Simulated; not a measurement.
# ZnS: rattled cells, part 2 of 2

This session takes ZnS and sets out to see what random moves of the atoms cost.

DFT LDA, scalar-relativistic, plane waves, PAW. The steps go on from the part before.

### Step 12. rms move = 0.308 Å

The input, input.yaml:

```yaml
crystal:
  lattice:
    - [5.4741828619, -0.0373108312, 0.0138044124]
    - [0.0373108312, -5.6313065627, -0.0102714993]
    - [-0.0138044124, -0.0102714993, -5.5961486274]
  atoms:
    - { symbol: Zn, position: [-0.0003500364, 0.5103801261, 0.490066816] }
    - { symbol: Zn, position: [0.4451961607, 0.0079152984, 0.5103166562] }
    - { symbol: Zn, position: [0.4947232973, 0.5026005243, -0.0073487024] }
    - { symbol: Zn, position: [0.0042269378, -0.0064655648, 0.013404308] }
    - { symbol: S, position: [0.6943677212, 0.7906453858, 0.7538061069] }
    - { symbol: S, position: [0.2580724657, 0.2849636004, 0.6881129273] }
    - { symbol: S, position: [0.2920008576, 0.6984319803, 0.2499953226] }
    - { symbol: S, position: [0.811762596, 0.2115286495, 0.3016465655] }
basis:
  ecutwfc: 420
kpoints:
  mp_grid: { grid: [6, 6, 6] }
hamiltonian:
  xc: lda
scf:
  occupations: { method: gaussian, width: 0.05 }
output:
  forces: true
  stress: true
  eigenvalues: true
```

On the command line:

```
> dft run input.yaml --threads 2 --pin off --max-ram 5120MiB --backend cpu --events-out ev --progress --plain --runs-dir out
```

The program printed (excerpt; [...] marks lines left out):

```text
[...]
SCF converged after 9 iterations
Free energy (F): -16466.736536 eV
[...]
E sigma→0 (E₀):  -16466.736536 eV
Fermi energy:    5.142431 eV
[...]
--- Forces (eV/Å), atoms counted from 1 ---
  atom   1  Zn    -0.71980144    -0.83576016     0.23441691
  atom   2  Zn     1.24665991     0.97730761     1.22702258
  atom   3  Zn     0.95189965     0.84905211     1.26555295
[...]
  atom   5  S      1.82618921     1.08894635    -0.44101361
  atom   6  S     -0.04351869    -0.02678996    -3.04320508
  atom   7  S     -1.72299440    -2.12393932    -0.71750450
  atom   8  S     -1.42169687    -0.10370586     1.20289748
[...]
--- Stress (GPa, compression-positive) ---
       -5.031585       1.960781       0.546426
        1.960781      -5.129598       0.439716
        0.546426       0.439716      -4.966639
  P = ⅓ Tr σ = -5.0426 GPa (-50.426 kbar)
--- Band table (eV; the first three rows and the last of 112) ---
[...]
```

It took 21 s on 2 threads of Intel Xeon 6975P-C (Granite Rapids), shared host; peak memory 0.84 GiB.

### Step 13. A further run, with the input changed

input.yaml: that of step 12 with these lines changed.

```diff
@@ -20,7 +20,9 @@
   xc: lda
+  hubbard: { sites: [{ species: S, l: f, u_eff: 30.0 }] }
 scf:
   occupations: { method: gaussian, width: 0.05 }
+  max_iter: 100
 output:
   forces: true
+  eigenvalues: true
   stress: true
-  eigenvalues: true
```

On the command line:

```
> dft run input.yaml --threads 2 --pin off --max-ram 5120MiB --backend cpu --events-out ev --progress --plain --runs-dir out
```

The program printed:

```text
Error: inconsistent input (hamiltonian.hubbard.sites[].l, hamiltonian.hubbard.sites[].shell): the file of S doesn't list 4f, and it can't be added: PBE doesn't bind the shell 4f of the free atom, whose level lies at +1.13 eV. Type an atom or ion with it (hamiltonian.pseudopotentials.projection_atoms), take another file or name another shell
```

Wall time 0.1 s (2 threads of Intel Xeon 6975P-C (Granite Rapids), shared host); peak memory 0.1 GiB.

### Step 14. Diagnosis

The run ended at the input check. Its message: «inconsistent input (hamiltonian.hubbard.sites[].l, hamiltonian.hubbard.sites[].shell): the file of S doesn't list 4f, and it can't be added: PBE doesn't bind the shell 4f of the free atom, whose level lies at +1.13 eV ...»

The suspect setting: hamiltonian.hubbard.sites is [{species: S, l: f, u_eff: 30.0}]. The Hubbard term names a species or shell that the system's potentials don't have.

Fix: delete hamiltonian.hubbard.sites.

### Step 15. At rms move = 0.395 Å

The input, input.yaml:

```yaml
crystal:
  lattice:
    - [5.2927848625, 0.0565144208, -0.0787146307]
    - [-0.0565144208, -5.2243526119, 0.0627613429]
    - [0.0787146307, 0.0627613429, -5.2985596843]
  atoms:
    - { symbol: Zn, position: [-0.0002810884, 0.5290944365, 0.5789559145] }
    - { symbol: Zn, position: [0.5283000554, 0.0301317068, 0.4915007981] }
    - { symbol: Zn, position: [0.5421049539, 0.4492846667, -0.0133867222] }
    - { symbol: Zn, position: [-0.0611246449, -0.0118272728, -0.0877659151] }
    - { symbol: S, position: [0.740582887, 0.707854166, 0.755551756] }
    - { symbol: S, position: [0.3079380616, 0.1983195132, 0.7619478388] }
    - { symbol: S, position: [0.1835212873, 0.7919976796, 0.2660433061] }
    - { symbol: S, position: [0.758958488, 0.3051451041, 0.2471530238] }
basis:
  ecutwfc: 420
kpoints:
  mp_grid: { grid: [6, 6, 6] }
hamiltonian:
  xc: lda
scf:
  occupations: { method: gaussian, width: 0.05 }
output:
  forces: true
  stress: true
  eigenvalues: true
```

On the command line:

```
> dft run input.yaml --threads 2 --pin off --max-ram 5120MiB --backend cpu --events-out ev --progress --plain --runs-dir out
```

The program printed (excerpt; [...] marks lines left out):

```text
Warning: RAYON_NUM_THREADS=2 ignored (pool sized by the plan → 2); use --threads N
[...]
[... 4 set-up lines as earlier in the session ...]
[...]
Crystal: 8 atoms, lattice volume = 146.443 Å³
Basis set: ecut = 420 eV, 2863 PW (Γ)
[...]
  atom   5  S     -6.00153527    -2.24309639     0.03818798
  atom   6  S     -3.75599214    -1.65858297    -1.44298934
  atom   7  S      1.37902915     0.47143064    -0.01656091
  atom   8  S      2.42380515     2.59719789    -2.20469815
[...]
--- Stress (GPa, compression-positive) ---
       12.268765       0.516978       4.254683
        0.516978      10.426704       5.985861
        4.254683       5.985862      11.339487
  P = ⅓ Tr σ = 11.3450 GPa (113.450 kbar)
--- Band table (eV; the first three rows and the last of 112) ---
[...]
```

Run time: 20 s. Hardware: 2 threads of Intel Xeon 6975P-C (Granite Rapids), shared host; peak memory 0.77 GiB.

### Step 16. Point rms move = 0.045 Å

The input, input.yaml:

```yaml
crystal:
  lattice:
    - [5.4093, 0.0, 0.0]
    - [0.0, -5.4093, 0.0]
    - [0.0, 0.0, -5.4093]
  atoms:
    - { symbol: Zn, position: [0.0072134857, 0.4963912397, 0.4976190418] }
    - { symbol: Zn, position: [0.491354967, -0.0031231113, 0.4907223177] }
    - { symbol: Zn, position: [0.5012922382, 0.495063187, 0.0013494199] }
    - { symbol: Zn, position: [0.0012307924, 0.00323413, 0.0030203405] }
    - { symbol: S, position: [0.7476925315, 0.7544059184, 0.7560893878] }
    - { symbol: S, position: [0.25331934, 0.2610249864, 0.7487964914] }
    - { symbol: S, position: [0.248128689, 0.7435919344, 0.24731426] }
    - { symbol: S, position: [0.7497679562, 0.2494117154, 0.2550887409] }
basis:
  ecutwfc: 420
kpoints:
  mp_grid: { grid: [6, 6, 6] }
hamiltonian:
  xc: lda
scf:
  occupations: { method: gaussian, width: 0.05 }
output:
  forces: true
  stress: true
  eigenvalues: true
```

On the command line:

```
> dft run input.yaml --threads 2 --pin off --max-ram 5120MiB --backend cpu --events-out ev --progress --plain --runs-dir out
```

The program printed (excerpt; [...] marks lines left out):

```text
Warning: RAYON_NUM_THREADS=2 ignored (pool sized by the plan → 2); use --threads N
[...]
[... 4 set-up lines as earlier in the session ...]
[...]
Crystal: 8 atoms, lattice volume = 158.279 Å³
Basis set: ecut = 420 eV, 3071 PW (Γ)
[...]
  atom   5  S      0.09031934     0.08851757     0.31447980
  atom   6  S     -0.09254274     0.62211097    -0.06806205
  atom   7  S      0.01418787    -0.24629770     0.04463743
  atom   8  S      0.02632074     0.01105526     0.10261561
[...]
--- Stress (GPa, compression-positive) ---
       -4.622337      -0.297083      -0.388568
       -0.297083      -4.645834      -0.041305
       -0.388568      -0.041305      -4.616525
  P = ⅓ Tr σ = -4.6282 GPa (-46.282 kbar)
--- Band table (eV; the first three rows and the last of 112) ---
[...]
```

Wall time 20 s (2 threads of Intel Xeon 6975P-C (Granite Rapids), shared host); peak memory 0.81 GiB.

### Step 17. Changing settings: mp_grid.shift [0.5, 0.5, 0.5]

input.yaml: that of step 16 with these lines changed.

```diff
@@ -17,3 +17,3 @@
 kpoints:
-  mp_grid: { grid: [6, 6, 6] }
+  mp_grid: { grid: [6, 6, 6], shift: [0.5, 0.5, 0.5] }
 hamiltonian:
@@ -24,3 +24,3 @@
   forces: true
+  eigenvalues: true
   stress: true
-  eigenvalues: true
```

On the command line:

```
> dft run input.yaml --threads 2 --pin off --max-ram 5120MiB --backend cpu --events-out ev --progress --plain --runs-dir out
```

The program printed (excerpt; [...] marks lines left out):

```text
Warning: RAYON_NUM_THREADS=2 ignored (pool sized by the plan → 2); use --threads N
[...]
[... 4 set-up lines as earlier in the session ...]
[...]
Crystal: 8 atoms, lattice volume = 158.279 Å³
Basis set: ecut = 420 eV, 3071 PW (Γ)
[...]
  atom   5  S      0.09031869     0.08853141     0.31448458
  atom   6  S     -0.09254199     0.62211201    -0.06806996
  atom   7  S      0.01419088    -0.24629047     0.04463961
  atom   8  S      0.02631482     0.01104130     0.10261757
[...]
--- Stress (GPa, compression-positive) ---
       -4.621716      -0.297110      -0.388602
       -0.297110      -4.645210      -0.041303
       -0.388602      -0.041303      -4.615907
  P = ⅓ Tr σ = -4.6276 GPa (-46.276 kbar)
--- Band table (eV; the first three rows and the last of 108) ---
[...]
```

It took 19 s on 2 threads of Intel Xeon 6975P-C (Granite Rapids), shared host; peak memory 0.79 GiB.

| run | ending | energy change | pressure (GPa) | gap (eV) | force (eV/Å) | cycles | time |
| --- | --- | --- | --- | --- | --- | --- | --- |
| step 16 | converged | 0 | -4.6 | 1.80 | 0.63 | 8 | 20 s |
| variant | converged | 0.0 meV/atom | -4.6 | 2.37 | 0.63 | 8 | 19 s |

Changing the k-point mesh moves the energy by 0.0 meV/atom, and the gap on the mesh goes from 1.80 to 2.37 eV. Sampling errors of the energy have no fixed sign. A gap read on a mesh depends on which points the mesh holds, and a coarse mesh shifts the density too.

### Step 18. rms move = 0.304 Å

The input, input.yaml:

```yaml
crystal:
  lattice:
    - [5.3067423866, 0.0809886742, 0.1015779871]
    - [-0.0809886742, -5.4742937994, -0.0902058946]
    - [-0.1015779871, -0.0902058946, -5.4259311724]
  atoms:
    - { symbol: Zn, position: [0.0520416413, 0.5315295216, 0.5339515352] }
    - { symbol: Zn, position: [0.5218225463, 0.0290476322, 0.4674560608] }
    - { symbol: Zn, position: [0.4690981762, 0.5308973587, -0.0135325991] }
    - { symbol: Zn, position: [0.011834713, 0.0202333072, -0.0156318731] }
    - { symbol: S, position: [0.7441774681, 0.6746126388, 0.7385886813] }
    - { symbol: S, position: [0.2335128885, 0.211615151, 0.7320539335] }
    - { symbol: S, position: [0.2107097103, 0.790020679, 0.2564085629] }
    - { symbol: S, position: [0.7568028563, 0.2120437116, 0.3007056984] }
basis:
  ecutwfc: 420
kpoints:
  mp_grid: { grid: [6, 6, 6] }
hamiltonian:
  xc: lda
scf:
  occupations: { method: gaussian, width: 0.05 }
output:
  forces: true
  stress: true
  eigenvalues: true
```

On the command line:

```
> dft run input.yaml --threads 2 --pin off --max-ram 5120MiB --backend cpu --events-out ev --progress --plain --runs-dir out
```

The program printed (excerpt; [...] marks lines left out):

```text
Warning: RAYON_NUM_THREADS=2 ignored (pool sized by the plan → 2); use --threads N
[...]
[... 4 set-up lines as earlier in the session ...]
[...]
Crystal: 8 atoms, lattice volume = 157.493 Å³
Basis set: ecut = 420 eV, 3063 PW (Γ)
[...]
  atom   5  S     -0.04357087    -2.27083483    -0.15823676
  atom   6  S      1.81822009    -1.48062625     0.40022640
  atom   7  S      1.76709306     1.53694944     0.14149130
  atom   8  S      5.83472945    -5.42586622     5.59388927
[...]
--- Stress (GPa, compression-positive) ---
        7.159347      -7.386175       6.351535
       -7.386175       1.145841      -8.912581
        6.351535      -8.912581       2.595243
  P = ⅓ Tr σ = 3.6335 GPa (36.335 kbar)
--- Band table (eV; the first three rows and the last of 112) ---
[...]
```

Run time: 21 s. Hardware: 2 threads of Intel Xeon 6975P-C (Granite Rapids), shared host; peak memory 0.8 GiB.

### Step 19. Changed: accuracy medium

input.yaml: that of step 18 with these lines changed.

```diff
@@ -24,3 +24,4 @@
   forces: true
+  eigenvalues: true
   stress: true
-  eigenvalues: true
+accuracy: medium
```

On the command line:

```
> dft run input.yaml --threads 2 --pin off --max-ram 5120MiB --backend cpu --events-out ev --progress --plain --runs-dir out
```

The program printed (excerpt; [...] marks lines left out):

```text
Warning: RAYON_NUM_THREADS=2 ignored (pool sized by the plan → 2); use --threads N
[...]
[... 4 set-up lines as earlier in the session ...]
[...]
Crystal: 8 atoms, lattice volume = 157.493 Å³
Basis set: ecut = 420 eV, 3063 PW (Γ)
[...]
  atom   5  S     -0.04357087    -2.27083483    -0.15823676
  atom   6  S      1.81822009    -1.48062625     0.40022640
  atom   7  S      1.76709306     1.53694944     0.14149130
  atom   8  S      5.83472945    -5.42586622     5.59388927
[...]
--- Stress (GPa, compression-positive) ---
        7.159347      -7.386175       6.351535
       -7.386175       1.145841      -8.912581
        6.351535      -8.912581       2.595243
  P = ⅓ Tr σ = 3.6335 GPa (36.335 kbar)
--- Band table (eV; the first three rows and the last of 112) ---
[...]
```

It took 19 s on 2 threads of Intel Xeon 6975P-C (Granite Rapids), shared host; peak memory 0.8 GiB.

| run | ending | energy change | pressure (GPa) | gap (eV) | force (eV/Å) | cycles | time |
| --- | --- | --- | --- | --- | --- | --- | --- |
| step 18 | converged | 0 | 3.6 | 1.23 | 9.74 | 9 | 21 s |
| variant | converged | 0.0 meV/atom | 3.6 | 1.23 | 9.74 | 9 | 19 s |

The changed keys (accuracy) make no visible difference here (energy 0.0 meV/atom).

### Step 20. All points together

The scan, with free energies counted from the undisturbed cell:

| rms move (Å) | ΔE (meV/atom) | largest force (eV/Å) | shortest distance (Å) | pressure (GPa) | gap on the mesh (eV) |
| --- | --- | --- | --- | --- | --- |
| 0.000 | 0.0 | 0.00 | 2.34 | -4.7 | 1.85 |
| 0.045 | 7.7 | 0.63 | 2.29 | -4.6 | 1.80 |
| 0.256 | 252.6 | 5.32 | 2.00 | -1.5 | 1.43 |
| 0.304 | 447.8 | 9.74 | 1.82 | 3.6 | 1.23 |
| 0.308 | 358.7 | 3.04 | 2.11 | -5.0 | 1.08 |
| 0.373 | 1109.1 | 15.95 | 1.70 | 21.4 | 1.35 |
| 0.395 | 585.6 | 7.70 | 1.89 | 11.3 | 0.73 |
| 0.432 | 1726.4 | 47.38 | 1.45 | 36.8 | 1.76 |
| 0.537 | 992.6 | 13.12 | 1.77 | 6.6 | 0.55 |

### Step 21. Summary of results

What follows sums up all 2 parts.

| quantity | value |
| --- | --- |
| costliest cell | 1726.4 meV/atom at an rms move of 0.432 Å |
| step 5, run with preconditioner resta (against step 4) | 0.0 meV/atom |
| step 7, run with starting moments (against step 6) | refused |
| step 10, run with ecutwfc 51.4 Ry, xc pbe (against step 9) | converged; the pressure goes from 6.6 to 12.0 GPa; the gap on the mesh goes from 0.55 to 0.69 eV |
| step 13, run with hubbard.sites [{species: S, l: f, u_eff: 30.0}] (against step 12) | refused |
| step 17, run with mp_grid.shift [0.5, 0.5, 0.5] (against step 16) | 0.0 meV/atom; the gap on the mesh goes from 1.80 to 2.37 eV |
| step 19, run with accuracy medium (against step 18) | 0.0 meV/atom |

The cost runs from 7.7 to 1726.4 meV/atom. Energy over the square of the rms move lies between 3.4 and 9.2 eV/Å² per atom; a harmonic solid under isotropic random moves would keep it roughly constant, while strain and close contacts change it. The gap on the mesh stays between 0.55 and 1.85 eV. Where forces pass 15 eV/Å atoms stand far too close, the PAW spheres overlap strongly and those numbers are rough.
